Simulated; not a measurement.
# Mg2Cd3O5: further runs on a relaxed guess, part 2 of 3

The task, for Mg2Cd3O5: see whether it has a gap, which orbitals make up the states near it and how charge is shared, tighten the relaxation and compute its phonons.

DFT PBE, scalar-relativistic, plane waves, PAW. The steps go on from the part before.

## (4) A stricter relaxation, on the response runs' mesh and smearing

input.yaml

```yaml
crystal:
  lattice:
    - [-1.6334566927, 1.6334566927, 11.4849524688]
    - [1.6334566927, -1.6334566927, 11.4849524688]
    - [1.6334566927, 1.6334566927, -11.4849524688]
  atoms:
    - { symbol: Mg, position: [0.9023298515, 0.9023298515, 0.0] }
    - { symbol: Mg, position: [0.0976701485, 0.0976701485, 0.0] }
    - { symbol: Cd, position: [0.6987693414, 0.6987693414, 0.0] }
    - { symbol: Cd, position: [0.3012306586, 0.3012306586, 0.0] }
    - { symbol: Cd, position: [0.5, 0.5, 0.0] }
    - { symbol: O, position: [0.8073444256, 0.8073444256, 0.0] }
    - { symbol: O, position: [0.4012087252, 0.4012087252, 0.0] }
    - { symbol: O, position: [0.0, 0.0, 0.0] }
    - { symbol: O, position: [0.5987912748, 0.5987912748, 0.0] }
    - { symbol: O, position: [0.1926555744, 0.1926555744, 0.0] }
basis:
  ecutwfc: 420
kpoints:
  mp_grid: { grid: [16, 16, 16] }
hamiltonian:
  xc: pbe
scf:
  occupations: { method: gaussian, width: 0.01 }
output:
  forces: true
  stress: true
  eigenvalues: true
relax:
  adjacent_minimum: "off"
  f_tol: 0.001
  max_steps: 60
  cell: { stress_tol: 0.01 }
```

Started as:

```
$ dft run input.yaml --threads 4 --pin off --max-ram 8192MiB --backend cpu --events-out ev --progress --plain --runs-dir out
```

The log of the run:

```text
Warning: RAYON_NUM_THREADS=4 ignored (pool sized by the plan → 4); use --threads N
basis.fft_grid_basis auto: the FFT boxes are laid along the combinations [[1, 0, 1], [0, 1, 1], [0, 0, 1]] of the cell's own vectors, 3.267, 3.267 and 11.715 Å long. The dense box has 24×24×80 points. Along the cell's own vectors, as sized, it would have 80×80×80, 11.11 times as many. Of the 16 symmetry operations that the crystal satisfies within crystal.symmetry.tolerance (time reversal apart; of a slab, those that keep its plane) the dense box along the cell's own vectors carries 16, and the one as laid loses 12 of those. basis.fft_grid_basis: typed keeps the cell's own vectors: state it where this run's energies or levels are differenced outside the engine with another run's, or held beside a run that keeps those vectors.
Engine: dft, x86_64-unknown-linux-gnu
Pseudopotentials: kind: paw
Pseudopotential: Mg, paw, valence charge 10, recommended cutoff 420 eV (normal), Mg.paw
Pseudopotential: Cd, paw, valence charge 20, recommended cutoff 420 eV (normal), Cd.paw
Pseudopotential: O, paw, valence charge 6, recommended cutoff 420 eV (normal), O.paw
Functional definition: PBE
  parameter kappa = 0.804
  parameter beta = 0.06672455060314922
  exchange = pbe_x(kappa = kappa, mu = beta*pi^2/3)
  correlation = pbe_c(beta = beta)
Crystal: 10 atoms, lattice volume = 122.576 Å³
Basis set: ecut = 420 eV, 2443 PW (Γ), FFT grids on a1+a3, a2+a3, a3, exchange–correlation on 48×48×160 points (8 copies of the dense FFT grid, shifted against one another)
Bands: 66, of which v1, the nominal top of the filled ones, is band 55 counted from 1 (54 counted from 0)
Symmetry: 16 space group operations
Space group: I4/mmm (ITA 139), of the structure as read, at distance tolerance 5.0e-5 Å
k-points: 349 of 4096
Non-local potential: Mg, projectors of the file, l = 0: 3, l = 1: 2, l = 2: 1
Non-local potential: Cd, projectors of the file, l = 0: 3, l = 1: 2, l = 2: 2, l = 3: 1
Non-local potential: O, projectors of the file, l = 0: 2, l = 1: 2, l = 2: 1
PAW form: soft (Blöchl's): semilocal exchange-correlation on the pseudo side does not see the compensation charge
PAW one-centre angular grid: Mg, 110 points (default); XC on 64 Gauss nodes
PAW one-centre angular grid: Cd, 590 points (default); XC on 64 Gauss nodes
PAW one-centre angular grid: O, 110 points (default); XC on 64 Gauss nodes
Initial density: superposition of atomic densities (neutral atoms: chi_scale 0, normalization atom), corrected by the library's trained network
Initial wavefunctions: pseudopotential atomic-orbital guess
Functional: x = pbe(κ = 0.804, μ = 0.2195149727645171), c = pbe(β = 0.06672455060314922)
SCF iter   1: F=—  HF=-31451.545299 eV  |F-HF|=—  |Δ(HF+E_count)|=         —  Δρ=1.70e-3  dr2=6.81e-3  ethr=1.77e-3  ⟨swp⟩=6.1  Hψ=77830  notcnv=0  defer=172
preconditioner: auto → Resta (q_TF=auto, 2.680 Å⁻¹)  ε∞=5.2  [insulator: Δε(μ)=0.168 eV  Ē_g=13.629 eV  σ=0.010 eV  W_gap=1.00  n_scr=32 (ndim 8)  ℏωp=28.1 eV  f_vac=0.000  D(μ)=0.00/eV (n_scr^D=0)  ε∞_Penn≈5.2]
SCF iter   2: F=—  HF=-31451.545724 eV  |F-HF|=—  |Δ(HF+E_count)|=   4.25e-4  Δρ=7.56e-4  dr2=1.77e-3  ethr=6.19e-6  ⟨swp⟩=2.0  Hψ=40518  notcnv=0  defer=2058
SCF iter   3: F=—  HF=-31451.545444 eV  |F-HF|=—  |Δ(HF+E_count)|=   2.80e-4  Δρ=2.36e-4  dr2=1.24e-4  ethr=1.61e-6  ⟨swp⟩=2.0  Hψ=33232  notcnv=0  defer=2058
SCF iter   4: F=—  HF=-31451.545428 eV  |F-HF|=—  |Δ(HF+E_count)|=   1.60e-5  Δρ=8.46e-5  dr2=1.69e-5  ethr=1.12e-7  ⟨swp⟩=2.0  Hψ=30787  notcnv=0  defer=2058
SCF iter   5: F=—  HF=-31451.545351 eV  |F-HF|=—  |Δ(HF+E_count)|=   7.68e-5  Δρ=2.98e-5  dr2=1.42e-6  ethr=1.54e-8  ⟨swp⟩=2.0  Hψ=39103  notcnv=0  defer=2058
SCF iter   6: F=—  HF=-31451.545352 eV  |F-HF|=—  |Δ(HF+E_count)|=   1.37e-7  Δρ=1.05e-5  dr2=1.75e-7  ethr=1.29e-9  ⟨swp⟩=2.0  Hψ=32146  notcnv=0  defer=2058
SCF iter   7: F=-31451.545352 eV  HF=-31451.545352 eV  |F-HF|=2.06e-9  |Δ(HF+E_count)|=   1.90e-8  Δρ=2.69e-6  dr2=7.81e-9  ethr=9.09e-11  ⟨swp⟩=8.9  Hψ=92295  notcnv=0
SCF 1 converged in 7 iterations: F = -31451.545352 eV  dr2 = 7.81e-9
relax step   1: F+E_penalty+E_count = -31451.54535150 eV  Δ(F+E_penalty+E_count) = +0.000e0 eV  max|allowed force component| = 7.612e-3 eV/Å  Δτ_max = 0.0000 Å  P = -0.017 GPa  Ω = 122.576 Å³  (7 SCF iters, dr2 threshold 1.00e-7 eV, accepted)
Crystal: 10 atoms, lattice volume = 122.556 Å³
Initial density: handed on by an earlier stage of this run
Initial wavefunctions: those handed on with the density
iter 1 solved again at ethr=1.22e-9 eV; its pass at ethr=3.10e-3 eV (dr2=1.34e-6 eV) is discarded
SCF iter   1: F=—  HF=-31451.545498 eV  |F-HF|=—  |Δ(HF+E_count)|=         —  Δρ=3.87e-5  dr2=1.16e-6  ethr=1.22e-9  ⟨swp⟩=2.3  Hψ=83543  notcnv=0
preconditioner: auto → Resta (q_TF=auto, 2.680 Å⁻¹)  ε∞=5.2  [insulator: Δε(μ)=0.148 eV  Ē_g=13.622 eV  σ=0.010 eV  W_gap=1.00  n_scr=32 (ndim 8)  ℏωp=28.1 eV  f_vac=0.000  D(μ)=0.00/eV (n_scr^D=0)  ε∞_Penn≈5.2]
SCF iter   2: F=—  HF=-31451.545424 eV  |F-HF|=—  |Δ(HF+E_count)|=   7.35e-5  Δρ=1.56e-5  dr2=1.63e-7  ethr=1.05e-9  ⟨swp⟩=2.0  Hψ=41193  notcnv=0
SCF iter   3: F=—  HF=-31451.545424 eV  |F-HF|=—  |Δ(HF+E_count)|=   9.94e-9  Δρ=5.79e-6  dr2=3.03e-8  ethr=1.48e-10  ⟨swp⟩=2.1  Hψ=35369  notcnv=0
iter 4 did not close the SCF: its close was put off for the readings that it lacked (scf_convergence_deferred on its scf_iter line)
SCF iter   4: F=-31451.545424 eV  HF=-31451.545424 eV  |F-HF|=8.26e-10  |Δ(HF+E_count)|=  4.26e-10  Δρ=1.26e-6  dr2=2.85e-9  ethr=2.76e-11  ⟨swp⟩=2.2  Hψ=35131  notcnv=0
iter 5 did not close the SCF: its close was put off for the readings that it lacked (scf_convergence_deferred on its scf_iter line)
SCF iter   5: F=-31451.545424 eV  HF=-31451.545424 eV  |F-HF|=3.64e-12  |Δ(HF+E_count)|=  8.37e-11  Δρ=4.19e-7  dr2=1.97e-10  ethr=2.59e-12  ⟨swp⟩=2.0  Hψ=35199  notcnv=0
SCF iter   6: F=-31451.545424 eV  HF=-31451.545424 eV  |F-HF|=1.46e-11  |Δ(HF+E_count)|=  8.00e-11  Δρ=1.45e-7  dr2=2.02e-11  ethr=1.00e-12  ⟨swp⟩=2.0  Hψ=65611  notcnv=0
SCF 2 converged in 6 iterations: F = -31451.545424 eV  dr2 = 2.02e-11
relax step   2: F+E_penalty+E_count = -31451.54542417 eV  Δ(F+E_penalty+E_count) = -7.267e-5 eV  max|allowed force component| = 3.901e-3 eV/Å  Δτ_max = 0.0003 Å  P = +0.004 GPa  Ω = 122.556 Å³  energy of the carried Pulay correction = +6.615e-5 eV  (6 SCF iters, dr2 threshold 3.62e-9 eV, accepted)
Crystal: 10 atoms, lattice volume = 122.559 Å³
iter 1 solved again at ethr=1.02e-9 eV; its pass at ethr=3.10e-3 eV (dr2=1.12e-6 eV) is discarded
SCF iter   1: F=—  HF=-31451.545492 eV  |F-HF|=—  |Δ(HF+E_count)|=         —  Δρ=3.97e-5  dr2=1.15e-6  ethr=1.02e-9  ⟨swp⟩=2.0  Hψ=72410  notcnv=0
preconditioner: auto → Resta (q_TF=auto, 2.680 Å⁻¹)  ε∞=5.2  [insulator: Δε(μ)=0.150 eV  Ē_g=13.622 eV  σ=0.010 eV  W_gap=1.00  n_scr=32 (ndim 8)  ℏωp=28.1 eV  f_vac=0.000  D(μ)=0.00/eV (n_scr^D=0)  ε∞_Penn≈5.2]
SCF iter   2: F=—  HF=-31451.545417 eV  |F-HF|=—  |Δ(HF+E_count)|=   7.46e-5  Δρ=1.98e-5  dr2=3.74e-7  ethr=1.02e-9  ⟨swp⟩=2.0  Hψ=41193  notcnv=0
SCF iter   3: F=—  HF=-31451.545417 eV  |F-HF|=—  |Δ(HF+E_count)|=   2.74e-8  Δρ=5.85e-6  dr2=6.10e-8  ethr=3.40e-10  ⟨swp⟩=2.6  Hψ=39265  notcnv=0
SCF iter   4: F=—  HF=-31451.545417 eV  |F-HF|=—  |Δ(HF+E_count)|=   1.13e-8  Δρ=2.02e-6  dr2=7.37e-9  ethr=5.55e-11  ⟨swp⟩=2.0  Hψ=34752  notcnv=0
iter 5 did not close the SCF: its close was put off for the readings that it lacked (scf_convergence_deferred on its scf_iter line)
SCF iter   5: F=-31451.545417 eV  HF=-31451.545417 eV  |F-HF|=2.62e-10  |Δ(HF+E_count)|=  5.09e-10  Δρ=5.91e-7  dr2=5.53e-10  ethr=6.70e-12  ⟨swp⟩=2.0  Hψ=35791  notcnv=0
SCF iter   6: F=-31451.545417 eV  HF=-31451.545417 eV  |F-HF|=3.64e-11  |Δ(HF+E_count)|=  1.09e-11  Δρ=2.20e-7  dr2=5.68e-11  ethr=1.00e-12  ⟨swp⟩=2.8  Hψ=77837  notcnv=0
SCF 3 converged in 6 iterations: F = -31451.545417 eV  dr2 = 5.68e-11
relax step   3: F+E_penalty+E_count = -31451.54541738 eV  Δ(F+E_penalty+E_count) = +6.791e-6 eV  max|allowed force component| = 1.344e-3 eV/Å  Δτ_max = 0.0004 Å  P = +0.002 GPa  Ω = 122.559 Å³  energy of the carried Pulay correction = +5.620e-5 eV  (6 SCF iters, dr2 threshold 9.51e-10 eV, accepted)
Crystal: 10 atoms, lattice volume = 122.560 Å³
iter 1 solved again at ethr=4.18e-10 eV; its pass at ethr=3.10e-3 eV (dr2=4.59e-7 eV) is discarded
SCF iter   1: F=—  HF=-31451.545490 eV  |F-HF|=—  |Δ(HF+E_count)|=         —  Δρ=2.25e-5  dr2=4.85e-7  ethr=4.18e-10  ⟨swp⟩=2.0  Hψ=69612  notcnv=0
SCF iter   2: F=—  HF=-31451.545415 eV  |F-HF|=—  |Δ(HF+E_count)|=   7.46e-5  Δρ=1.12e-5  dr2=1.03e-7  ethr=4.18e-10  ⟨swp⟩=3.0  Hψ=43034  notcnv=0
SCF iter   3: F=—  HF=-31451.545415 eV  |F-HF|=—  |Δ(HF+E_count)|=   3.57e-9  Δρ=5.65e-6  dr2=3.69e-8  ethr=9.34e-11  ⟨swp⟩=2.0  Hψ=23731  notcnv=0
SCF iter   4: F=—  HF=-31451.545415 eV  |F-HF|=—  |Δ(HF+E_count)|=   1.88e-9  Δρ=8.07e-7  dr2=2.91e-9  ethr=3.35e-11  ⟨swp⟩=2.3  Hψ=35840  notcnv=0
SCF iter   5: F=—  HF=-31451.545415 eV  |F-HF|=—  |Δ(HF+E_count)|=  5.42e-10  Δρ=2.96e-7  dr2=2.89e-10  ethr=2.64e-12  ⟨swp⟩=2.0  Hψ=35635  notcnv=0
SCF iter   6: F=-31451.545415 eV  HF=-31451.545415 eV  |F-HF|=1.46e-11  |Δ(HF+E_count)|=  5.46e-11  Δρ=1.25e-7  dr2=2.76e-11  ethr=1.00e-12  ⟨swp⟩=4.0  Hψ=66752  notcnv=0
SCF 4 converged in 6 iterations: F = -31451.545415 eV  dr2 = 2.76e-11
relax step   4: F+E_penalty+E_count = -31451.54541499 eV  Δ(F+E_penalty+E_count) = +2.394e-6 eV  max|allowed force component| = 2.471e-4 eV/Å  Δτ_max = 0.0002 Å  P = +0.000 GPa  Ω = 122.560 Å³  energy of the carried Pulay correction = +5.342e-5 eV  (6 SCF iters, dr2 threshold 1.13e-10 eV, accepted)
Initial wavefunctions: pseudopotential atomic-orbital guess (no wavefunctions were taken with the density)
iter 1 solved again at ethr=4.23e-8 eV; its pass at ethr=3.10e-3 eV (dr2=4.66e-5 eV) is discarded
SCF iter   1: F=—  HF=-31451.545434 eV  |F-HF|=—  |Δ(HF+E_count)|=         —  Δρ=1.29e-5  dr2=1.38e-7  ethr=4.23e-8  ⟨swp⟩=3.9  Hψ=143618  notcnv=0
preconditioner: auto → Resta (q_TF=auto, 2.680 Å⁻¹)  ε∞=5.2  [insulator: Δε(μ)=0.149 eV  Ē_g=13.622 eV  σ=0.010 eV  W_gap=1.00  n_scr=32 (ndim 8)  ℏωp=28.1 eV  f_vac=0.000  D(μ)=0.00/eV (n_scr^D=0)  ε∞_Penn≈5.2]
SCF iter   2: F=—  HF=-31451.545364 eV  |F-HF|=—  |Δ(HF+E_count)|=   7.07e-5  Δρ=6.50e-6  dr2=2.61e-8  ethr=1.25e-10  ⟨swp⟩=3.0  Hψ=54407  notcnv=0
SCF iter   3: F=—  HF=-31451.545364 eV  |F-HF|=—  |Δ(HF+E_count)|=   3.42e-9  Δρ=4.22e-6  dr2=1.18e-8  ethr=2.37e-11  ⟨swp⟩=2.0  Hψ=23968  notcnv=0
SCF iter   4: F=—  HF=-31451.545364 eV  |F-HF|=—  |Δ(HF+E_count)|=   3.82e-9  Δρ=2.27e-6  dr2=3.98e-9  ethr=1.07e-11  ⟨swp⟩=2.0  Hψ=27863  notcnv=0
SCF iter   5: F=—  HF=-31451.545364 eV  |F-HF|=—  |Δ(HF+E_count)|=   1.19e-9  Δρ=1.59e-6  dr2=2.14e-9  ethr=3.62e-12  ⟨swp⟩=1.0  Hψ=23034  notcnv=0
SCF iter   6: F=—  HF=-31451.545364 eV  |F-HF|=—  |Δ(HF+E_count)|=  3.20e-10  Δρ=1.33e-6  dr2=1.49e-9  ethr=1.94e-12  ⟨swp⟩=1.0  Hψ=23034  notcnv=0
SCF iter   7: F=—  HF=-31451.545364 eV  |F-HF|=—  |Δ(HF+E_count)|=  2.91e-10  Δρ=9.85e-7  dr2=8.23e-10  ethr=1.35e-12  ⟨swp⟩=1.0  Hψ=23034  notcnv=0
SCF iter   8: F=—  HF=-31451.545364 eV  |F-HF|=—  |Δ(HF+E_count)|=  3.06e-10  Δρ=4.30e-7  dr2=1.63e-10  ethr=1.00e-12  ⟨swp⟩=1.4  Hψ=23211  notcnv=0
SCF iter   9: F=—  HF=-31451.545364 eV  |F-HF|=—  |Δ(HF+E_count)|=  5.82e-11  Δρ=2.23e-7  dr2=4.36e-11  ethr=1.00e-12  ⟨swp⟩=1.0  Hψ=23034  notcnv=0
SCF iter  10: F=-31451.545364 eV  HF=-31451.545364 eV  |F-HF|=1.46e-11  |Δ(HF+E_count)|=  7.28e-12  Δρ=2.45e-8  dr2=2.82e-13  ethr=1.00e-12  ⟨swp⟩=4.0  Hψ=97819  notcnv=0
SCF 5 converged in 10 iterations: F = -31451.545364 eV  dr2 = 2.82e-13
relax step   5: F+E_penalty+E_count = -31451.54536369 eV  Δ(F+E_penalty+E_count) = +5.130e-5 eV  max|allowed force component| = 2.445e-4 eV/Å  Δτ_max = 0.0000 Å  P = -0.000 GPa  Ω = 122.560 Å³  stress off target by 6.21e-4 GPa  SCF on the basis re-selected at this cell (its energy is not comparable with the rows above)  (10 SCF iters)
basis re-selected at this cell: Δ(F+E_penalty+E_count) = +5.130e-5 eV, ΔP = -0.001 GPa vs the last step (what re-selecting the basis moved, of the pressure what is left beyond the Pulay correction that the steps carried, after the strain that the cell walked since its last selection, with what the two solves' SCF thresholds leave and, on support functions, any second-order correction that the steps lacked; it is no measure of the basis error at this ecutwfc). This SCF's stress stands 6.21e-4 GPa from its target on what of the cell is left free (relax.cell.stress_tol is 1.00e-2 GPa) and its largest allowed force component is 2.44e-4 eV/Å (relax.f_tol is 1.00e-3 eV/Å): within both
SCF converged after 10 iterations
Free energy (F): -31451.545364 eV
Harris-Foulkes:  -31451.545364 eV  (|F-HF|=1.46e-11)
Internal energy: -31451.545364 eV  (E = F + TS)
E sigma→0 (E₀):  -31451.545364 eV
Fermi energy:    10.954526 eV
--- Per-component energies (eV) ---
  E_band       = -1755.809221
  E_kinetic    = 2544.168369
  E_local      = -13253.261224  (includes V_loc(G=0)·N_el)
  E_nonlocal   = 537.133911
  E_hartree    = 5747.083647
  E_xc         = -958.993115
  E_vxc        = -1213.174385  (∫ρ·V_xc dr)
  E_paw        = -13630.633018  (= ΣΔE_a)
  E_vpaw       = -1864.855220  (= ΣTr[D̂ρ^β])
  E_aug_tail   = 0.012025  (compensation charges beyond the density's cutoff)
  E_ewald      = -12437.055958
  E_smearing   = -0.000000  (= −TS)
  E_closure    = 0.000000  (closes the sum)
  Σ components = -31451.545364   (vs F -31451.545364, Δ=0.00e0)
--- Forces (eV/Å), atoms counted from 1 ---
  atom   1  Mg     0.00000000     0.00000000    -0.00006795
  atom   2  Mg     0.00000000     0.00000000     0.00006795
  atom   3  Cd     0.00000000    -0.00000000    -0.00004455
  atom   4  Cd     0.00000000    -0.00000000     0.00004455
  atom   5  Cd    -0.00000000     0.00000000    -0.00000000
  atom   6  O      0.00000000     0.00000000     0.00006105
  atom   7  O      0.00000000    -0.00000000     0.00024447
  atom   8  O      0.00000000     0.00000000     0.00000000
  atom   9  O      0.00000000    -0.00000000    -0.00024447
  atom  10  O      0.00000000     0.00000000    -0.00006105
  max |Σ_I F_I| component: 3.12e-19 eV/Å
--- Stress (GPa, compression-positive) ---
       -0.000621       0.000000       0.000000
        0.000000      -0.000621      -0.000000
        0.000000       0.000000       0.000056
  P = ⅓ Tr σ = -0.0004 GPa (-0.004 kbar)
--- Band table (eV; the first three rows and the last of 349) ---
  k-point 0: bands = ["-89.8724", "-89.8716", "-89.4381", "-63.4260", "-63.4260", "-50.9885", "-50.9797", "-50.9637", "-50.9637", "-50.9601", "-50.9601", "-50.5442", "-50.5442", "-50.5348", "-30.1799", "-30.1799", "-30.1799", "-30.1799", "-30.1721", "-30.1718", "-6.7812", "-6.5236", "-6.4238", "-5.8735", "-5.7814", "3.4112", "3.6487", "3.7027", "3.9063", "3.9318", "3.9649", "3.9649", "4.2161", "4.2850", "4.2850", "4.3475", "4.5029", "4.5029", "4.5317", "4.6681", "6.4019", "6.8743", "8.1003", "8.1262", "8.3952", "8.3952", "8.6104", "8.6104", "8.8791", "8.8791", "9.3941", "9.5344", "9.5344", "9.6041", "9.6041", "11.0281", "13.8348", "13.9467", "16.0238", "16.5908", "19.4159", "19.8188", "19.9075", "20.5643", "22.8382", "23.7780"]
  k-point 1: bands = ["-89.8724", "-89.8716", "-89.4380", "-63.4259", "-63.4259", "-50.9883", "-50.9799", "-50.9641", "-50.9638", "-50.9606", "-50.9604", "-50.5446", "-50.5446", "-50.5347", "-30.1804", "-30.1804", "-30.1804", "-30.1804", "-30.1720", "-30.1717", "-6.7434", "-6.4931", "-6.3907", "-5.8585", "-5.7705", "3.4274", "3.6600", "3.6978", "3.8380", "3.9223", "3.9505", "4.0228", "4.0648", "4.2445", "4.2656", "4.2825", "4.4537", "4.4894", "4.5084", "4.5958", "6.5025", "6.9054", "7.6934", "7.8774", "8.3576", "8.5593", "8.6611", "8.6750", "8.8598", "9.1862", "9.3797", "9.4767", "9.5224", "9.5664", "9.5935", "11.5388", "13.9252", "14.1348", "16.1749", "16.7643", "19.4273", "19.8414", "19.9408", "20.4715", "22.0207", "22.9109"]
  k-point 2: bands = ["-89.8722", "-89.8716", "-89.4379", "-63.4258", "-63.4258", "-50.9878", "-50.9803", "-50.9652", "-50.9643", "-50.9620", "-50.9614", "-50.5457", "-50.5457", "-50.5346", "-30.1819", "-30.1818", "-30.1816", "-30.1816", "-30.1718", "-30.1714", "-6.6395", "-6.4113", "-6.3010", "-5.8179", "-5.7428", "3.4787", "3.6576", "3.6960", "3.7482", "3.8005", "3.8572", "3.9102", "3.9737", "4.0865", "4.2217", "4.2736", "4.2761", "4.3606", "4.4508", "4.6065", "6.7492", "6.9915", "7.2695", "7.7207", "8.2356", "8.4008", "8.6434", "8.7920", "8.8514", "8.8663", "9.3225", "9.3277", "9.4663", "9.7564", "10.2419", "12.5006", "14.2457", "14.6778", "16.5915", "17.2341", "19.4561", "19.8909", "20.0034", "20.1553", "21.0571", "21.8767"]
  k-point 348: bands = ["-89.8724", "-89.8716", "-89.4381", "-63.4260", "-63.4260", "-50.9885", "-50.9797", "-50.9637", "-50.9637", "-50.9601", "-50.9601", "-50.5442", "-50.5442", "-50.5348", "-30.1799", "-30.1799", "-30.1799", "-30.1799", "-30.1721", "-30.1718", "-6.7471", "-6.6130", "-6.3646", "-5.8737", "-5.7848", "3.4112", "3.6376", "3.6487", "3.9063", "3.9302", "3.9667", "3.9667", "4.2161", "4.2788", "4.2788", "4.3475", "4.5077", "4.5077", "4.6681", "4.6689", "6.2487", "6.9495", "7.9219", "8.3523", "8.3523", "8.7049", "8.7357", "8.7357", "8.7653", "8.7947", "8.7947", "9.5314", "9.5314", "9.6090", "9.6090", "11.9073", "12.3847", "14.9928", "15.8824", "16.4803", "19.5455", "19.8148", "19.9128", "21.1205", "21.5790", "22.7428"]
--- Relaxed structure (4 steps of the walk, 4 accepted, 1 SCFs on fresh bases) ---
  F+E_penalty+E_count = -31451.54536369 eV   max|allowed force component| = 2.445e-4 eV/Å   (the final SCF, on the basis selected at the relaxed cell)
  cell:  # Å, volume = 122.5596 Å³
    - [-1.63339288310473, 1.63339288310473, 11.484344211248537]
    - [1.63339288310473, -1.63339288310473, 11.484344211248537]
    - [1.63339288310473, 1.63339288310473, -11.484344211248537]
  atoms:
    - { symbol: Mg, position: [0.9023634708802472, 0.9023634708802472, 2.8601829483582527e-36] }
    - { symbol: Mg, position: [0.09763652911975285, 0.09763652911975285, 9.116008409142539e-38] }
    - { symbol: Cd, position: [0.6987733676176635, 0.6987733676176635, 2.29568183161053e-36] }
    - { symbol: Cd, position: [0.30122663238233643, 0.30122663238233643, 1.7135262201146373e-36] }
    - { symbol: Cd, position: [0.49999999999999994, 0.49999999999999994, 4.42617939311566e-36] }
    - { symbol: O, position: [0.8073168436162882, 0.8073168436162882, 9.227342970487482e-37] }
    - { symbol: O, position: [0.40121388594675156, 0.40121388594675156, 1.8635056577250866e-37] }
    - { symbol: O, position: [4.425092482822265e-22, 4.4250924828223005e-22, 3.354223710777589e-36] }
    - { symbol: O, position: [0.5987861140532486, 0.5987861140532486, 1.239364003504355e-36] }
    - { symbol: O, position: [0.19268315638371167, 0.19268315638371167, -3.1740484476103965e-37] }
```

Run time: 6.5 min. Hardware: 4 threads of Intel Xeon at 2.50GHz (Skylake/Cascade Lake), shared host; peak memory 1.9 GiB.

Step by step:

| step | E - E(step 1) (eV/cell) | largest force component (eV/Å) | pressure (GPa) | volume (Å³) |
| --- | --- | --- | --- | --- |
| 1 | 0.0000 | 0.0076 | -0.02 | 122.58 |
| 2 | -0.0001 | 0.0039 | 0.00 | 122.56 |
| 3 | -0.0001 | 0.0013 | 0.00 | 122.56 |
| 4 | -0.0001 | 0.0002 | 0.00 | 122.56 |
| 5 | 0.0000 | 0.0002 | 0.00 | 122.56 |

Step 1 is the start. Step 5 repeats the geometry before it on a plane-wave basis chosen anew for that cell, so its energy need not be comparable with the rows above.

Lengths and angles in the start's conventional setting:

|  | before | after | change |
| --- | --- | --- | --- |
| a (Å) | 3.267 | 3.267 | 0.0 % |
| b (Å) | 3.267 | 3.267 | 0.0 % |
| c (Å) | 22.970 | 22.969 | 0.0 % |
| volume (Å³/atom) | 12.26 | 12.26 | 0.0 % |
| shortest distance (Å) | 2.182 | 2.183 | +0.1 % |
| space group (0.01 Å) | I4/mmm | I4/mmm | same |

The run keeps the 16 symmetry operations of the start, so it could not have lowered the symmetry.

(Part 2 of 3 ends here.)
